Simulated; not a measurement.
# CH6BBrOSi: a spread of methods and bases

Aim: run CH6BBrOSi under a spread of inputs, and see what each costs and gives.

Method: the settings change from run to run; program: unnamed code, Gaussian basis.

## (1) The molecule

The structure was relaxed beforehand with PBE0-D4 in a triple-zeta def2 set.

SMILES `BOC([SiH3])Br`, 11 atoms, charge 0, spin multiplicity 1.

Atoms are counted from 1 here; the program's logs count them from 0.

Bond lengths: B1–O2 1.351 Å, B1–H6 1.194 Å, B1–H7 1.195 Å, O2–C3 1.397 Å, C3–Si4 1.902 Å, C3–Br5 1.970 Å, C3–H8 1.089 Å, Si4–H9 1.482 Å, Si4–H10 1.482 Å, Si4–H11 1.486 Å. Angles: O2–B1–H6 115.2°, O2–B1–H7 121.1°, H6–B1–H7 123.6°, B1–O2–C3 126.2°, O2–C3–Si4 112.9°, O2–C3–Br5 113.6°, O2–C3–H8 107.0°, Si4–C3–Br5 107.2°, Si4–C3–H8 112.7°, Br5–C3–H8 103.1°, C3–Si4–H9 107.6°, C3–Si4–H10 109.0°, C3–Si4–H11 108.2°, H9–Si4–H10 111.5°, H9–Si4–H11 110.1°, H10–Si4–H11 110.3°.

## (2) CAM-B3LYP/aug-cc-pVTZ

Set apart from the defaults: D3(BJ) dispersion.

The input, in.yaml:

```yaml
crystal:
  periodic: [false, false, false]
  atoms:
    - {symbol: B, position_ang: [-1.008275, 1.349870, 1.021340]}
    - {symbol: O, position_ang: [0.274986, 0.961592, 0.851332]}
    - {symbol: C, position_ang: [0.802912, 0.327445, -0.275424]}
    - {symbol: Si, position_ang: [0.319809, -1.508903, -0.386676]}
    - {symbol: Br, position_ang: [0.275192, 1.173420, -1.974528]}
    - {symbol: H, position_ang: [-1.265011, 1.801399, 2.096479]}
    - {symbol: H, position_ang: [-1.810740, 1.233941, 0.143106]}
    - {symbol: H, position_ang: [1.881402, 0.477311, -0.249300]}
    - {symbol: H, position_ang: [-1.156252, -1.577702, -0.504454]}
    - {symbol: H, position_ang: [0.987745, -2.112713, -1.563169]}
    - {symbol: H, position_ang: [0.763632, -2.182759, 0.861695]}
basis:
  gaussian: {orbitals: aug-cc-pVTZ}
hamiltonian: {xc: {name: CAM-B3LYP}, dispersion: d3bj}
output: {forces: true}
```

The run is started by

```console
dft run in.yaml --threads 4 --pin off --events-out ev --progress --plain --max-ram 10444MiB
```

The program printed, cut to the lines that bear on the results:

```text
Functional definition: CAM-B3LYP
  name "CAM-B3LYP"
  cite "Yanai, Tew & Handy, Chem. Phys. Lett. 393, 51 (2004) doi:10.1016/j.cplett.2004.06.011"
  cite "Iikura, Tsuneda, Yanai & Hirao, J. Chem. Phys. 115, 3540 (2001) doi:10.1063/1.1383587"
  cite "Becke, Phys. Rev. A 38, 3098 (1988) doi:10.1103/PhysRevA.38.3098"
  cite "Lee, Yang & Parr, Phys. Rev. B 37, 785 (1988) doi:10.1103/PhysRevB.37.785"
  cite "Vosko, Wilk & Nusair, Can. J. Phys. 58, 1200 (1980) doi:10.1139/p80-159"
[...]
  # Exact exchange under (alpha + beta erf(omega r))/r, Becke's under what is left of 1/r.
[...]
1843 factors; their error is unknown
655 factors; integrals over basis functions are off by at most 2.7e-5 eV
[...]
mean field -81787.15619989 eV, -3005.6225530204 hartree, gradient 1.4e-5 eV, S^2 0.000000; 0 other end points of the search recorded, 0 dependent functions left out
[...]
reference -81787.15636169 eV, -3005.6225589664 hartree; 37, 37 occupied and 348, 348 virtual orbitals, 1843 factors
Total energy: -81787.39697904 eV, -3005.6314014910 hartree
Atom 0 at    -1.008275     1.349870     1.021340 Å, force    -0.067275     0.049903     0.086268 eV/Å
Atom 1 at     0.274986     0.961592     0.851332 Å, force    -0.161674     0.079072     0.048214 eV/Å
Atom 2 at     0.802912     0.327445    -0.275424 Å, force     0.241968    -0.117130    -0.096772 eV/Å
Atom 3 at     0.319809    -1.508903    -0.386676 Å, force    -0.008320    -0.134297     0.050509 eV/Å
Atom 4 at     0.275192     1.173420    -1.974528 Å, force    -0.003037     0.101839    -0.092223 eV/Å
Atom 5 at    -1.265011     1.801399     2.096479 Å, force     0.013579    -0.052029    -0.142720 eV/Å
Atom 6 at    -1.810740     1.233941     0.143106 Å, force     0.115251     0.009005     0.132864 eV/Å
Atom 7 at     1.881402     0.477311    -0.249300 Å, force    -0.155288    -0.026225     0.014108 eV/Å
Atom 8 at    -1.156252    -1.577702    -0.504454 Å, force     0.108247    -0.000550     0.004875 eV/Å
Atom 9 at     0.987745    -2.112713    -1.563169 Å, force    -0.050231     0.044811     0.084227 eV/Å
Atom 10 at     0.763632    -2.182759     0.861695 Å, force    -0.033221     0.045601    -0.089348 eV/Å
Dipole moment:     0.125969    -0.263183     0.052743 e Å
```

Run time: 15 s. Hardware: 4 threads of Arm Neoverse V2, shared host; peak memory 2.5 GiB.

Largest force 0.286 eV/Å, dipole 1.42 D.

## (3) BCCD(T)/STO-3G

This run has finite nuclei, high accuracy.

in.yaml, as its differences from that of step 2:

```diff
@@ -15,4 +15,5 @@
 basis:
-  gaussian: {orbitals: aug-cc-pVTZ}
-hamiltonian: {xc: {name: CAM-B3LYP}, dispersion: d3bj}
-output: {forces: true}
+  gaussian: {orbitals: STO-3G, nuclear_model: gaussian}
+hamiltonian: {xc: {name: HF}}
+correlation: {method: bccd_t}
+accuracy: high
```

Same command.

The program printed, cut to the lines that bear on the results:

```text
Functional definition: HF
  name "HF"
  cite "Fock, Z. Phys. 61, 126 (1930) doi:10.1007/BF01340294"
  parent pbe
[...]
915 factors; integrals over basis functions are off by at most 3.6e-9 eV
[...]
mean field -80801.96768309 eV, -2969.4175428128 hartree, gradient 2.3e-8 eV, S^2 0.000000; 0 other end points of the search recorded, 0 dependent functions left out
17 core orbitals not correlated: weight in the atoms' cores, before any rotation towards them, 1.000 or more for the frozen orbitals, at most 0.000 for the correlated occupied ones
reference -80801.96768309 eV, -2969.4175428128 hartree; 20, 20 occupied and 11, 11 virtual orbitals, 915 factors
second order -5.12481688 eV of doubles, -0.00000000 eV of singles
cycle   1  -5.97728464 eV  change   -8.5e-1 eV  update   1.1e-1
[...]
cycle  21  -6.54789458 eV  change    1.2e-9 eV  update   1.9e-9
perturbative correction -0.18914702 eV, -0.0069510249 hartree
Total energy: -80808.70472469 eV, -2969.6651245251 hartree
```

Run time: 0.75 s. Hardware: 4 threads of Arm Neoverse V2, shared host.

## (4) B97/def2-mTZVPP

This run has the search for lower states set to full.

in.yaml, as its differences from that of step 3:

```diff
@@ -15,5 +15,4 @@
 basis:
-  gaussian: {orbitals: STO-3G, nuclear_model: gaussian}
-hamiltonian: {xc: {name: HF}}
-correlation: {method: bccd_t}
-accuracy: high
+  gaussian: {orbitals: def2-mTZVPP}
+hamiltonian: {xc: {name: B97}}
+scf: {lower_state_search: full}
```

Launched as before.

The program printed, cut to the lines that bear on the results:

```text
Functional definition: B97
  name "B97"
  cite "Becke, J. Chem. Phys. 107, 8554 (1997) doi:10.1063/1.475007"
[...]
      + integral(e_c_pw_opposite_spin*poly(b97_u_opposite, cos0, cos1, cos2))
1504 factors; their error is unknown
[...]
mean field -81778.03944855 eV, -3005.2875185880 hartree, gradient 4.7e-5 eV, S^2 0.000000; 0 other end points of the search recorded, 0 dependent functions left out
reference -81778.03947997 eV, -3005.2875197428 hartree; 37, 37 occupied and 118, 118 virtual orbitals, 1504 factors
Total energy: -81778.03947997 eV, -3005.2875197428 hartree
```

Wall time 4.3 s (4 threads of Arm Neoverse V2, shared host).

## (5) B2PLYP/pcseg-2

Set apart from the defaults: atoms shaken by 0.03 Å.

The input, in.yaml:

```yaml
crystal:
  periodic: [false, false, false]
  atoms:
    - {symbol: B, position_ang: [-0.976143, 1.326184, 0.969652]}
    - {symbol: O, position_ang: [0.304201, 0.968668, 0.853959]}
    - {symbol: C, position_ang: [0.800223, 0.304259, -0.245314]}
    - {symbol: Si, position_ang: [0.241688, -1.494934, -0.378429]}
    - {symbol: Br, position_ang: [0.251282, 1.160371, -1.983347]}
    - {symbol: H, position_ang: [-1.202993, 1.842639, 2.079994]}
    - {symbol: H, position_ang: [-1.805746, 1.207892, 0.128925]}
    - {symbol: H, position_ang: [1.903879, 0.502100, -0.219505]}
    - {symbol: H, position_ang: [-1.125240, -1.624896, -0.472612]}
    - {symbol: H, position_ang: [0.962449, -2.116599, -1.558847]}
    - {symbol: H, position_ang: [0.777796, -2.172406, 0.873748]}
basis:
  gaussian: {orbitals: pcseg-2}
hamiltonian: {xc: {name: B2PLYP}}
output: {forces: true}
```

The command is unchanged.

The program printed:

```text
Functional definition: B2PLYP
  name "B2PLYP"
  cite "Grimme, J. Chem. Phys. 124, 034108 (2006) doi:10.1063/1.2148954"
  cite "Becke, Phys. Rev. A 38, 3098 (1988) doi:10.1103/PhysRevA.38.3098"
  cite "Lee, Yang & Parr, Phys. Rev. B 37, 785 (1988) doi:10.1103/PhysRevB.37.785"
  parameter a = 0.53
  parameter c = 0.27
  exchange = (1 - a)*b88_x + a*exact_x
  correlation = (1 - c)*lyp_c + c*(mp2_os + mp2_ss)
1506 factors; integrals over basis functions are off by at most 1.2e-3 eV
mean field evaluation 1: about -81756.9678 eV, gradient 3.8e1 eV
mean field evaluation 2: about -81757.1404 eV, gradient 3.8e1 eV
mean field evaluation 4: about -81759.8466 eV, gradient 4.5e0 eV
mean field evaluation 8: about -81759.8912 eV, gradient 1.1e-1 eV
mean field evaluation 16: about -81759.8913 eV, gradient 1.9e-5 eV
mean field -81759.89125364 eV, -3004.6205847265 hartree, gradient 1.8e-6 eV, S^2 0.000000; 0 other end points of the search recorded, 0 dependent functions left out
17 core orbitals not correlated: weight in the atoms' cores, before any rotation towards them, 1.000 or more for the frozen orbitals, at most 0.000 for the correlated occupied ones
reference -81759.89146245 eV, -3004.6205924001 hartree; 20, 20 occupied and 214, 214 virtual orbitals, 1506 factors
second order -28.05059895 eV of doubles, -0.00000000 eV of singles
the calculation of the forces begins
Total energy: -81767.46512416 eV, -3004.8989193345 hartree
Atom 0 at    -0.976143     1.326184     0.969652 Å, force    -1.042096     1.262085     1.960013 eV/Å
Atom 1 at     0.304201     0.968668     0.853959 Å, force    -0.040812     0.014397     0.201508 eV/Å
Atom 2 at     0.800223     0.304259    -0.245314 Å, force     1.542167     0.315232    -0.829038 eV/Å
Atom 3 at     0.241688    -1.494934    -0.378429 Å, force     3.409399    -0.964166     0.208072 eV/Å
Atom 4 at     0.251282     1.160371    -1.983347 Å, force     0.109325     0.031569    -0.002799 eV/Å
Atom 5 at    -1.202993     1.842639     2.079994 Å, force    -0.044484    -0.483671    -1.087437 eV/Å
Atom 6 at    -1.805746     1.207892     0.128925 Å, force     0.159347    -0.157994    -0.031669 eV/Å
Atom 7 at     1.903879     0.502100    -0.219505 Å, force    -1.045253    -0.601499    -0.276045 eV/Å
Atom 8 at    -1.125240    -1.624896    -0.472612 Å, force    -2.192280    -0.012315    -0.133983 eV/Å
Atom 9 at     0.962449    -2.116599    -1.558847 Å, force    -0.450922     0.321131     0.511092 eV/Å
Atom 10 at     0.777796    -2.172406     0.873748 Å, force    -0.404390     0.275230    -0.519715 eV/Å
Dipole moment:     0.061776    -0.267364     0.043489 e Å
```

It took 15 s on 4 threads of Arm Neoverse V2, shared host; peak memory 0.84 GiB.

Largest force 3.549 eV/Å, dipole 1.33 D.

## (6) wB97X-V/pcseg-2

Set apart from the defaults: high accuracy.

The input, in.yaml:

```yaml
crystal:
  periodic: [false, false, false]
  atoms:
    - {symbol: B, position_ang: [-1.008275, 1.349870, 1.021340]}
    - {symbol: O, position_ang: [0.274986, 0.961592, 0.851332]}
    - {symbol: C, position_ang: [0.802912, 0.327445, -0.275424]}
    - {symbol: Si, position_ang: [0.319809, -1.508903, -0.386676]}
    - {symbol: Br, position_ang: [0.275192, 1.173420, -1.974528]}
    - {symbol: H, position_ang: [-1.265011, 1.801399, 2.096479]}
    - {symbol: H, position_ang: [-1.810740, 1.233941, 0.143106]}
    - {symbol: H, position_ang: [1.881402, 0.477311, -0.249300]}
    - {symbol: H, position_ang: [-1.156252, -1.577702, -0.504454]}
    - {symbol: H, position_ang: [0.987745, -2.112713, -1.563169]}
    - {symbol: H, position_ang: [0.763632, -2.182759, 0.861695]}
basis:
  gaussian: {orbitals: pcseg-2}
hamiltonian: {xc: {name: wB97X-V}}
accuracy: high
output: {forces: true}
```

Launched as before.

The program printed, cut to the lines that bear on the results:

```text
Functional definition: wB97X-V
  name "wB97X-V"
  cite "Mardirossian & Head-Gordon, Phys. Chem. Chem. Phys. 16, 9904 (2014) doi:10.1039/C3CP54374A"
  cite "Becke, J. Chem. Phys. 107, 8554 (1997) doi:10.1063/1.475007"
  cite "Vydrov & Van Voorhis, J. Chem. Phys. 133, 244103 (2010) doi:10.1063/1.3521275"
[...]
      + integral(e_c_pw_opposite_spin*poly(b97_u_opposite, cos0, cos1)) + vv10(b, c)
4538 factors; integrals over basis functions are off by at most 2.2e-8 eV
563 factors; integrals over basis functions are off by at most 2.0e-9 eV
[...]
mean field -81776.63175958 eV, -3005.2357869727 hartree, gradient 1.2e-8 eV, S^2 0.000000; 0 other end points of the search recorded, 0 dependent functions left out
[...]
reference -81776.63175935 eV, -3005.2357869642 hartree; 37, 37 occupied and 214, 214 virtual orbitals, 4538 factors
Total energy: -81776.63175935 eV, -3005.2357869642 hartree
[...]
Atom 1 at     0.274986     0.961592     0.851332 Å, force     0.068371     0.079258     0.181408 eV/Å
Atom 2 at     0.802912     0.327445    -0.275424 Å, force     0.140756    -0.104262    -0.319368 eV/Å
Atom 3 at     0.319809    -1.508903    -0.386676 Å, force    -0.015240    -0.117089     0.032104 eV/Å
Atom 4 at     0.275192     1.173420    -1.974528 Å, force     0.013837     0.016845     0.038127 eV/Å
Atom 5 at    -1.265011     1.801399     2.096479 Å, force    -0.016364     0.008935     0.000627 eV/Å
Atom 6 at    -1.810740     1.233941     0.143106 Å, force    -0.005652    -0.012955    -0.001553 eV/Å
Atom 7 at     1.881402     0.477311    -0.249300 Å, force    -0.006857    -0.008409     0.012281 eV/Å
Atom 8 at    -1.156252    -1.577702    -0.504454 Å, force     0.047761     0.004382     0.001379 eV/Å
Atom 9 at     0.987745    -2.112713    -1.563169 Å, force    -0.023534     0.028570     0.038529 eV/Å
Atom 10 at     0.763632    -2.182759     0.861695 Å, force    -0.017762     0.031131    -0.048805 eV/Å
Dipole moment:     0.128833    -0.267529     0.055104 e Å
```

Run time: 62 s. Hardware: 4 threads of Arm Neoverse V2, shared host; peak memory 2.4 GiB.

Largest force 0.364 eV/Å, dipole 1.45 D.

(Continued in part 2 of 2.)
